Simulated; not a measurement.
# In7Cu10: a trial structure relaxed

Aim: relax In7Cu10 from this start, structure listed in a database for this formula (C2/m, No. 12), and see where it ends.

Computed with an electronic-structure code (DFT PBE, scalar-relativistic, plane waves, PAW, unless a step's input says otherwise).

**1. Starting point**

The structure is monoclinic, space group C2/m (No. 12). The conventional cell has a = 13.811 Å, b = 11.855 Å, c = 6.697 Å, α = 90.00°, β = 90.91°, γ = 90.00°. In (site symmetry 1) has 7 Cu at 2.60 to 2.99 Å as nearest neighbours. Around In (site symmetry m) lie 8 Cu at 2.66 to 2.79 Å. In (site symmetry 1) is surrounded by 7 Cu at 2.60 to 2.86 Å. In (site symmetry m) is surrounded by 10 Cu at 2.65 to 3.00 Å. Around In (site symmetry m) lie 8 Cu at 2.65 to 2.81 Å. Cu (site symmetry 1) has 6 Cu at 2.52 to 2.76 Å and 5 In at 2.60 to 2.81 Å as nearest neighbours. Cu (site symmetry 1) has 5 In at 2.60 to 2.79 Å and 5 Cu at 2.67 to 2.74 Å as nearest neighbours. Around Cu (site symmetry 2) lie 6 In at 2.63 to 2.99 Å and 5 Cu at 2.65 to 2.74 Å. Only part of the 12 independent sites is listed.

Structure file:

```
In Cu
1.0
     6.90559   -5.92763    0.00000
     6.90559    5.92763    0.00000
    -0.10588    0.00000    6.69626
In Cu
14 20
Direct
  0.12000 0.56886 0.38560
  0.53525 0.53525 0.28258
  0.84286 0.29469 0.19678
  0.88000 0.43114 0.61440
  0.23695 0.23695 0.06541
  0.70531 0.15714 0.80322
  0.16586 0.16586 0.49924
  0.15714 0.70531 0.80322
  0.43114 0.88000 0.61440
  0.83414 0.83414 0.50076
  0.29469 0.84286 0.19678
  0.46475 0.46475 0.71742
  0.76305 0.76305 0.93459
  0.56886 0.12000 0.38560
  0.21757 0.99575 0.84765
  0.70697 0.48204 0.93982
  0.11177 0.88823 0.50000
  0.81824 0.59197 0.27530
  0.78243 0.00425 0.15235
  0.48204 0.70697 0.93982
  0.40803 0.18176 0.72470
  0.88823 0.11177 0.50000
  0.29303 0.51796 0.06018
  0.00425 0.78243 0.15235
  0.18176 0.40803 0.72470
  0.95108 0.95108 0.83314
  0.00000 0.50000 0.00000
  0.64928 0.64928 0.60826
  0.59197 0.81824 0.27530
  0.99575 0.21757 0.84765
  0.51796 0.29303 0.06018
  0.04892 0.04892 0.16686
  0.50000 0.00000 0.00000
  0.35072 0.35072 0.39174
```

**2. Probe: one point at the start**

input.yaml reads:

```yaml
crystal:
  lattice:
    - [6.9055904587, -5.9276346087, 0.0]
    - [6.9055904587, 5.9276346087, 0.0]
    - [-0.1058811872, 0.0, 6.6962593082]
  atoms:
    - { symbol: In, position: [0.12000052, 0.56886458, 0.3856014] }
    - { symbol: In, position: [0.53524902, 0.53524902, 0.28257755] }
    - { symbol: In, position: [0.84285782, 0.29469094, 0.1967844] }
    - { symbol: In, position: [0.87999948, 0.43113542, 0.6143986] }
    - { symbol: In, position: [0.2369461, 0.2369461, 0.06541116] }
    - { symbol: In, position: [0.70530906, 0.15714218, 0.8032156] }
    - { symbol: In, position: [0.16585593, 0.16585593, 0.49924204] }
    - { symbol: In, position: [0.15714218, 0.70530906, 0.8032156] }
    - { symbol: In, position: [0.43113542, 0.87999948, 0.6143986] }
    - { symbol: In, position: [0.83414407, 0.83414407, 0.50075796] }
    - { symbol: In, position: [0.29469094, 0.84285782, 0.1967844] }
    - { symbol: In, position: [0.46475098, 0.46475098, 0.71742245] }
    - { symbol: In, position: [0.7630539, 0.7630539, 0.93458884] }
    - { symbol: In, position: [0.56886458, 0.12000052, 0.3856014] }
    - { symbol: Cu, position: [0.21757296, 0.99575228, 0.84765394] }
    - { symbol: Cu, position: [0.70696766, 0.48203615, 0.93982002] }
    - { symbol: Cu, position: [0.11177186, 0.88822814, 0.5] }
    - { symbol: Cu, position: [0.81823721, 0.59196683, 0.27530112] }
    - { symbol: Cu, position: [0.78242704, 0.00424772, 0.15234606] }
    - { symbol: Cu, position: [0.48203615, 0.70696766, 0.93982002] }
    - { symbol: Cu, position: [0.40803317, 0.18176279, 0.72469888] }
    - { symbol: Cu, position: [0.88822814, 0.11177186, 0.5] }
    - { symbol: Cu, position: [0.29303234, 0.51796385, 0.06017998] }
    - { symbol: Cu, position: [0.00424772, 0.78242704, 0.15234606] }
    - { symbol: Cu, position: [0.18176279, 0.40803317, 0.72469888] }
    - { symbol: Cu, position: [0.95108248, 0.95108248, 0.83314] }
    - { symbol: Cu, position: [0.0, 0.5, 0.0] }
    - { symbol: Cu, position: [0.64928273, 0.64928273, 0.60826316] }
    - { symbol: Cu, position: [0.59196683, 0.81823721, 0.27530112] }
    - { symbol: Cu, position: [0.99575228, 0.21757296, 0.84765394] }
    - { symbol: Cu, position: [0.51796385, 0.29303234, 0.06017998] }
    - { symbol: Cu, position: [0.04891752, 0.04891752, 0.16686] }
    - { symbol: Cu, position: [0.5, 0.0, 0.0] }
    - { symbol: Cu, position: [0.35071727, 0.35071727, 0.39173684] }
basis:
  ecutwfc: 420
kpoints:
  mp_grid: { grid: [2, 2, 4] }
hamiltonian:
  xc: pbe
scf:
  occupations: { method: gaussian, width: 0.1 }
  lower_state_search: "off"
output:
  forces: true
  stress: true
  eigenvalues: true
```

Command:

```bash
dft run input.yaml --threads 8 --pin off --max-ram 20480MiB --backend cpu --events-out ev --progress --plain --runs-dir out
```

What it wrote, cut to the lines that bear on the results:

```text
Warning: RAYON_NUM_THREADS=8 ignored (pool sized by the plan → 8); use --threads N
[...]
Pseudopotentials: kind: paw
Pseudopotential: In, paw, valence charge 13, recommended cutoff 420 eV (normal), In.paw
Pseudopotential: Cu, paw, valence charge 19, recommended cutoff 420 eV (normal), Cu.paw
Functional definition: PBE
[...]
Crystal: 34 atoms, lattice volume = 548.207 Å³
Basis set: ecut = 420 eV, 10667 PW (Γ), exchange–correlation on 128×128×90 points (8 copies of the dense FFT grid, shifted against one another)
Bands: 338, of which v1, the nominal top of the filled ones, is band 281 counted from 1 (280 counted from 0)
Symmetry: 4 space group operations
Space group: C2/m (ITA 12), of the structure as read, at distance tolerance 8.2e-5 Å
[...]
Entropy (-TS):   -0.060327 eV (-1.774 meV/atom)
Fermi energy:    14.453917 eV
[...]
--- Forces (eV/Å), atoms counted from 1 ---
  atom   1  In     0.00817759    -0.00461266     0.05730277
  atom   2  In    -0.06884564     0.00000000     0.12504491
  atom   3  In     0.07321647     0.02790818     0.09196356
  atom   4  In    -0.00817759     0.00461266    -0.05730277
  atom   5  In    -0.07033177     0.00000000     0.12848971
  atom   6  In    -0.07321647     0.02790818    -0.09196356
  atom   7  In     0.06383045     0.00000000    -0.11484993
  atom   8  In    -0.07321647    -0.02790818    -0.09196356
[...]
--- Stress (GPa, compression-positive) ---
        4.462665       0.000000      -0.298204
        0.000000       4.348641       0.000000
       -0.298204       0.000000       3.390839
  P = ⅓ Tr σ = 4.0674 GPa (40.674 kbar)
--- Band table (eV; the first three rows and the last of 9) ---
[...]
```

It took 25 s on 8 threads of Arm Neoverse V1, shared host; peak memory 6.8 GiB.

The probe gives pressure 4.1 GPa, largest force 0.15 eV/Å, gap on this mesh none (metal). Stress or forces are large, so a loose relaxation on a coarse mesh comes first.

[end of part 1 of 3]
